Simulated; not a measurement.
# F₂H₂O₂SW: a spread of methods and bases, part 2 of 2

Gaussian basis; the settings change from run to run. The steps go on from the part before.

## (7) HSE06/def2-TZVPD

Set apart from the defaults: D3(BJ) with three-body dispersion.

in.yaml reads:

```yaml
crystal:
  periodic: [false, false, false]
  atoms:
    - {symbol: O, position_ang: [-0.196905, -1.308379, 0.776219]}
    - {symbol: W, position_ang: [-0.102849, 0.399086, -0.040368]}
    - {symbol: O, position_ang: [1.645664, -0.040916, -0.500664]}
    - {symbol: F, position_ang: [-1.966795, 0.191499, -0.120944]}
    - {symbol: F, position_ang: [-0.340635, 1.253443, -1.679179]}
    - {symbol: S, position_ang: [0.152321, 1.868942, 1.448880]}
    - {symbol: H, position_ang: [-1.064963, -1.618886, 1.051331]}
    - {symbol: H, position_ang: [1.966363, -0.801889, -0.990975]}
basis:
  gaussian: {orbitals: def2-TZVPD}
hamiltonian: {xc: {name: HSE06}, dispersion: d3bjatm}
output: {forces: true}
```

On the command line:

```console
dft run in.yaml --threads 4 --pin off --events-out ev --progress --plain --max-ram 11315MiB
```

The program printed:

```text
Functional definition: HSE06
  name "HSE06"
  cite "Heyd, Scuseria & Ernzerhof, J. Chem. Phys. 118, 8207 (2003) doi:10.1063/1.1564060"
  cite "Krukau, Vydrov, Izmaylov & Scuseria, J. Chem. Phys. 125, 224106 (2006) doi:10.1063/1.2404663"
  cite "Heyd & Scuseria, J. Chem. Phys. 120, 7274 (2004) doi:10.1063/1.1668634"
  cite "Ernzerhof & Perdew, J. Chem. Phys. 109, 3313 (1998) doi:10.1063/1.476928"
  cite "Perdew, Burke & Ernzerhof, Phys. Rev. Lett. 77, 3865 (1996) doi:10.1103/PhysRevLett.77.3865"
  parent pbe
  parameter a = 0.25
  parameter omega = 0.11/bohr
  # The whole range is PBE's own exchange, as in plane waves. The composition of these papers is wPBEh.
  exchange = pbe_x - a*pbe_x_sr(omega) + a*exact_x_sr(omega)
  correlation = pbe_c
1595 factors; their error is unknown
134 factors; integrals over basis functions are off by at most 7.9e-6 eV
mean field evaluation 1: about -22204.6620 eV, gradient 9.4e1 eV
mean field evaluation 2: about -22056.4695 eV, gradient 2.9e2 eV
mean field evaluation 4: about -22217.3846 eV, gradient 2.6e1 eV
mean field evaluation 8: about -22218.4725 eV, gradient 3.9e-1 eV
mean field evaluation 16: about -22218.5435 eV, gradient 9.9e-4 eV
mean field -22218.54350086 eV, -816.5164133867 hartree, gradient 4.7e-5 eV, S^2 0.000000; 0 other end points of the search recorded, 0 dependent functions left out
the calculation of the forces begins
reference -22218.54357176 eV, -816.5164159923 hartree; 33, 33 occupied and 234, 234 virtual orbitals, 1595 factors
Total energy: -22218.70249916 eV, -816.5222564666 hartree
Atom 0 at    -0.196905    -1.308379     0.776219 Å, force     0.044254    -0.013703     0.016916 eV/Å
Atom 1 at    -0.102849     0.399086    -0.040368 Å, force    -0.044772    -0.025735    -0.009421 eV/Å
Atom 2 at     1.645664    -0.040916    -0.500664 Å, force     0.046417     0.025093     0.016093 eV/Å
Atom 3 at    -1.966795     0.191499    -0.120944 Å, force    -0.018819     0.004229    -0.005450 eV/Å
Atom 4 at    -0.340635     1.253443    -1.679179 Å, force    -0.007344     0.015224    -0.022238 eV/Å
Atom 5 at     0.152321     1.868942     1.448880 Å, force     0.011726     0.029564     0.028338 eV/Å
Atom 6 at    -1.064963    -1.618886     1.051331 Å, force    -0.032293    -0.004482    -0.003520 eV/Å
Atom 7 at     1.966363    -0.801889    -0.990975 Å, force     0.000832    -0.030190    -0.020717 eV/Å
Dipole moment:     0.194318    -0.516505    -0.034114 e Å
```

Wall time 4.3 s (4 threads of Intel Xeon 6975P-C, shared host); peak memory 1 GiB.

Largest force 0.055 eV/Å, dipole 2.66 D.

## (8) MP2/ANO-RCC-VTZP

This run has unrestricted orbitals, atoms shaken by 0.03 Å.

in.yaml reads:

```yaml
crystal:
  periodic: [false, false, false]
  atoms:
    - {symbol: O, position_ang: [-0.230071, -1.296497, 0.814224]}
    - {symbol: W, position_ang: [-0.026569, 0.424307, -0.072731]}
    - {symbol: O, position_ang: [1.588911, -0.079468, -0.505809]}
    - {symbol: F, position_ang: [-2.017414, 0.197693, -0.127268]}
    - {symbol: F, position_ang: [-0.386943, 1.263866, -1.705886]}
    - {symbol: S, position_ang: [0.155276, 1.831823, 1.475268]}
    - {symbol: H, position_ang: [-1.102467, -1.600970, 1.014118]}
    - {symbol: H, position_ang: [1.948457, -0.813524, -0.962884]}
basis:
  gaussian: {orbitals: ANO-RCC-VTZP}
magnetization: {spin_polarized: true, initial_magnetization: 0}
hamiltonian: {xc: {name: HF}}
correlation: {method: mp2}
output: {forces: true}
```

The command is unchanged.

The program printed:

```text
Functional definition: HF
  name "HF"
  cite "Fock, Z. Phys. 61, 126 (1930) doi:10.1007/BF01340294"
  parent pbe
  exchange = exact_x
  correlation = 0
2067 factors; integrals over basis functions are off by at most 7.1e-4 eV
mean field evaluation 1: about -459563.5940 eV, gradient 5.7e1 eV
mean field evaluation 2: about -459563.6013 eV, gradient 5.7e1 eV
mean field evaluation 4: about -459573.9561 eV, gradient 1.3e1 eV
mean field evaluation 8: about -459574.2370 eV, gradient 1.1e-1 eV
mean field evaluation 16: about -459574.1656 eV, gradient 9.2e-1 eV
mean field evaluation 32: about -459571.7754 eV, gradient 3.9e0 eV
mean field -459574.23673157 eV, -16889.0416892793 hartree, gradient 2.9e-6 eV, S^2 0.000000; 6 other end points of the search recorded, 0 dependent functions left out
32 core orbitals not correlated: weight in the atoms' cores, before any rotation towards them, 1.000 or more for the frozen orbitals, at most 0.000 for the correlated occupied ones
reference -459574.23673157 eV, -16889.0416892793 hartree; 31, 31 occupied and 223, 223 virtual orbitals, 2067 factors
second order -70.90448244 eV of doubles, -0.00000000 eV of singles
the calculation of the forces begins
Total energy: -459645.14121401 eV, -16891.6473809482 hartree
Relativity: scalar
Atom 0 at    -0.230071    -1.296497     0.814224 Å, force     1.605409     1.241747    -0.786899 eV/Å
Atom 1 at    -0.026569     0.424307    -0.072731 Å, force    -6.903270    -0.899442     0.980452 eV/Å
Atom 2 at     1.588911    -0.079468    -0.505809 Å, force     3.036122     0.359595    -0.004139 eV/Å
Atom 3 at    -2.017414     0.197693    -0.127268 Å, force     2.058562     0.294838     0.119687 eV/Å
Atom 4 at    -0.386943     1.263866    -1.705886 Å, force     0.371385     0.021634     0.476913 eV/Å
Atom 5 at     0.155276     1.831823     1.475268 Å, force     0.279232     0.203011    -0.120523 eV/Å
Atom 6 at    -1.102467    -1.600970     1.014118 Å, force    -1.102616    -0.003347     0.119999 eV/Å
Atom 7 at     1.948457    -0.813524    -0.962884 Å, force     0.655175    -1.218035    -0.785489 eV/Å
Dipole moment:     0.644495    -0.315545     0.065745 e Å
```

Wall time 93 s (4 threads of Intel Xeon 6975P-C, shared host); peak memory 2.5 GiB.

Largest force 7.030 eV/Å, dipole 3.46 D, ⟨S²⟩ 0.000.

## (9) r2SCAN0/def2-TZVP

Options: D4 dispersion.

in.yaml reads:

```yaml
crystal:
  periodic: [false, false, false]
  atoms:
    - {symbol: O, position_ang: [-0.196905, -1.308379, 0.776219]}
    - {symbol: W, position_ang: [-0.102849, 0.399086, -0.040368]}
    - {symbol: O, position_ang: [1.645664, -0.040916, -0.500664]}
    - {symbol: F, position_ang: [-1.966795, 0.191499, -0.120944]}
    - {symbol: F, position_ang: [-0.340635, 1.253443, -1.679179]}
    - {symbol: S, position_ang: [0.152321, 1.868942, 1.448880]}
    - {symbol: H, position_ang: [-1.064963, -1.618886, 1.051331]}
    - {symbol: H, position_ang: [1.966363, -0.801889, -0.990975]}
basis:
  gaussian: {orbitals: def2-TZVP}
hamiltonian: {xc: {name: r2SCAN0}, dispersion: d4}
```

Same command.

The program printed:

```text
Functional definition: r2SCAN0
  name "r2SCAN0"
  cite "Bursch, Neugebauer, Ehlert & Grimme, J. Chem. Phys. 156, 134105 (2022) doi:10.1063/5.0086040"
  cite "Furness, Kaplan, Ning, Perdew & Sun, J. Phys. Chem. Lett. 11, 8208 (2020) doi:10.1021/acs.jpclett.0c02405"
  cite "Furness, Kaplan, Ning, Perdew & Sun, J. Phys. Chem. Lett. 11, 9248 (2020) doi:10.1021/acs.jpclett.0c03077"
  parent r2scan
  parameter a = 0.25
  parameter k0 = 0.174
  parameter k1 = 0.065
  parameter a1 = 4.9479
  exchange = (1 - a)*r2scan_x(k0 = k0, k1 = k1, a1 = a1) + a*exact_x
  correlation = r2scan_c
1373 factors; their error is unknown
mean field evaluation 1: about -22212.6150 eV, gradient 9.0e1 eV
mean field evaluation 2: about -22118.9631 eV, gradient 2.5e2 eV
mean field evaluation 4: about -22224.6892 eV, gradient 1.9e1 eV
mean field evaluation 8: about -22225.4261 eV, gradient 1.5e-1 eV
mean field evaluation 16: about -22225.4899 eV, gradient 7.2e-4 eV
mean field -22225.48993633 eV, -816.7716901818 hartree, gradient 5.6e-5 eV, S^2 0.000000; 0 other end points of the search recorded, 0 dependent functions left out
reference -22225.48994514 eV, -816.7716905059 hartree; 33, 33 occupied and 180, 180 virtual orbitals, 1373 factors
Total energy: -22225.55224865 eV, -816.7739801175 hartree
```

It took 2.7 s on 4 threads of Intel Xeon 6975P-C, shared host.

## (10) wB97M-V/def2-SVP

This run has charge -1, multiplicity 2, a grid of angular degree 11.

Edit in.yaml of step 9 so:

```diff
@@ -12,3 +12,6 @@
 basis:
-  gaussian: {orbitals: def2-TZVP}
-hamiltonian: {xc: {name: r2SCAN0}, dispersion: d4}
+  gaussian: {orbitals: def2-SVP, final_grid: {core_spheres: 5, valence_spheres: 4, degree: 11}}
+total_charge: -1
+magnetization: {spin_polarized: true, initial_magnetization: 1}
+hamiltonian: {xc: {name: wB97M-V}}
+output: {forces: true}
```

The command is unchanged.

The program printed:

```text
Functional definition: wB97M-V
  name "wB97M-V"
  cite "Mardirossian & Head-Gordon, J. Chem. Phys. 144, 214110 (2016) doi:10.1063/1.4952647"
  cite "Becke, J. Chem. Phys. 107, 8554 (1997) doi:10.1063/1.475007"
  cite "Vydrov & Van Voorhis, J. Chem. Phys. 133, 244103 (2010) doi:10.1063/1.3521275"
  # Of w^i u^j: cxij and so on, Table III.
  parameter omega = 0.3/bohr
  parameter cx = 0.15
  parameter cx01 = 1.007
  parameter cx10 = 0.259
  parameter css00 = 0.443
  parameter css04 = -1.437
  parameter css10 = -4.535
  parameter css20 = -3.390
  parameter css43 = 4.278
  parameter cos00 = 1.000
  parameter cos10 = 1.358
  parameter cos20 = 2.924
  parameter cos21 = -8.812
  parameter cos60 = -1.390
  parameter cos61 = 9.142
  parameter b = 6.0
  parameter c = 0.01
  gx(w, u) = 1 - cx + cx01*u + cx10*w
  gss(w, u) = css00 + css04*u^4 + css10*w + css20*w^2 + css43*w^4*u^3
  gos(w, u) = cos00 + cos10*w + (cos20 + cos21*u)*w^2 + (cos60 + cos61*u)*w^6
  exchange = spin_sum(e_x_unif_sr(omega)*gx(b97_w, b97_u_x)) + cx*exact_x_sr(omega) + exact_x_lr(omega)
  correlation = spin_sum(e_c_pw_mod_same_spin*gss(b97_w, b97_u_same))
      + integral(e_c_pw_mod_opposite_spin*gos(b97_w_opposite, b97_u_opposite)) + vv10(b, c)
1090 factors; integrals over basis functions are off by at most 8.5e-4 eV
253 factors; integrals over basis functions are off by at most 6.4e-5 eV
mean field evaluation 1: about -22204.5263 eV, gradient 4.1e1 eV
mean field evaluation 2: about -22195.3822 eV, gradient 6.6e1 eV
mean field evaluation 4: about -22211.6545 eV, gradient 2.9e0 eV
mean field evaluation 8: about -22211.8690 eV, gradient 3.6e-1 eV
mean field evaluation 16: about -22211.8846 eV, gradient 6.7e-2 eV
mean field evaluation 32: about -22211.8857 eV, gradient 1.4e-3 eV
mean field -22211.88566579 eV, -816.2717424608 hartree, gradient 3.0e-6 eV, S^2 0.753844; 4 other end points of the search recorded, 0 dependent functions left out
the calculation of the forces begins
reference -22211.88574994 eV, -816.2717455535 hartree; 34, 33 occupied and 82, 83 virtual orbitals, 1090 factors
Total energy: -22211.88574994 eV, -816.2717455535 hartree
Atom 0 at    -0.196905    -1.308379     0.776219 Å, force     0.427541    -1.981161     0.375701 eV/Å
Atom 1 at    -0.102849     0.399086    -0.040368 Å, force    -1.180318     1.086347     2.309344 eV/Å
Atom 2 at     1.645664    -0.040916    -0.500664 Å, force     2.967155    -0.677207    -1.660790 eV/Å
Atom 3 at    -1.966795     0.191499    -0.120944 Å, force    -2.146703    -0.417170    -0.475370 eV/Å
Atom 4 at    -0.340635     1.253443    -1.679179 Å, force    -0.115616     0.621251    -2.265318 eV/Å
Atom 5 at     0.152321     1.868942     1.448880 Å, force     0.377178     1.301118     1.407978 eV/Å
Atom 6 at    -1.064963    -1.618886     1.051331 Å, force    -0.355298     0.181769    -0.003910 eV/Å
Atom 7 at     1.966363    -0.801889    -0.990975 Å, force     0.026061    -0.114948     0.312365 eV/Å
Dipole moment:     0.025925    -0.683316    -0.293861 e Å
```

It took 8.5 s on 4 threads of Intel Xeon 6975P-C, shared host.

Largest force 3.467 eV/Å, ⟨S²⟩ 0.754.

## (11) The runs in one table

```
               level  charge  multiplicity  geometry  functions  energy (eV)     time
     B3LYP5/def2-SVP       0             1   relaxed        116   -22210.922    3.3 s
PBE0-DH/ANO-RCC-VTZP       0             1    shaken        286  -459747.037  6.3 min
      wB97/def2-TZVP       0             1   relaxed        213   -22230.643     17 s
  SPW92/ANO-RCC-VTZP       1             2   relaxed        286  -459392.172     22 s
    B2PLYP/def2-TZVP       0             1   relaxed        213   -22220.214    3.1 s
    HSE06/def2-TZVPD       0             1   relaxed        267   -22218.702    4.3 s
    MP2/ANO-RCC-VTZP       0             1    shaken        286  -459645.141     93 s
   r2SCAN0/def2-TZVP       0             1   relaxed        213   -22225.552    2.7 s
    wB97M-V/def2-SVP      -1             2   relaxed        116   -22211.886    8.5 s
```

## (12) Results

This closing draws on all 2 parts.

| quantity | value |
| --- | --- |
| runs | 9 |
| quickest | r2SCAN0/def2-TZVP, 2.7 s |
| slowest | PBE0-DH/ANO-RCC-VTZP, 6.3 min |
| spread of total energies, same state and geometry | 19.7 eV |
| dipole, same state and geometry | 2.66 to 2.92 D |

**Reading.** Run time spans a factor of 143, from r2SCAN0/def2-TZVP to PBE0-DH/ANO-RCC-VTZP. The jobs differ in tasks and options as well as level. The totals spread over 20 eV; they can't be compared across methods or bases. At the PBE0-D4/def2-TZVP geometry and in the same state, the sound runs without point charges leave forces up to 1.08 eV/Å (wB97/def2-TZVP), against 7.0 eV/Å where the atoms were moved. At that geometry and state the dipole changes by 10 % between the lowest and highest value.
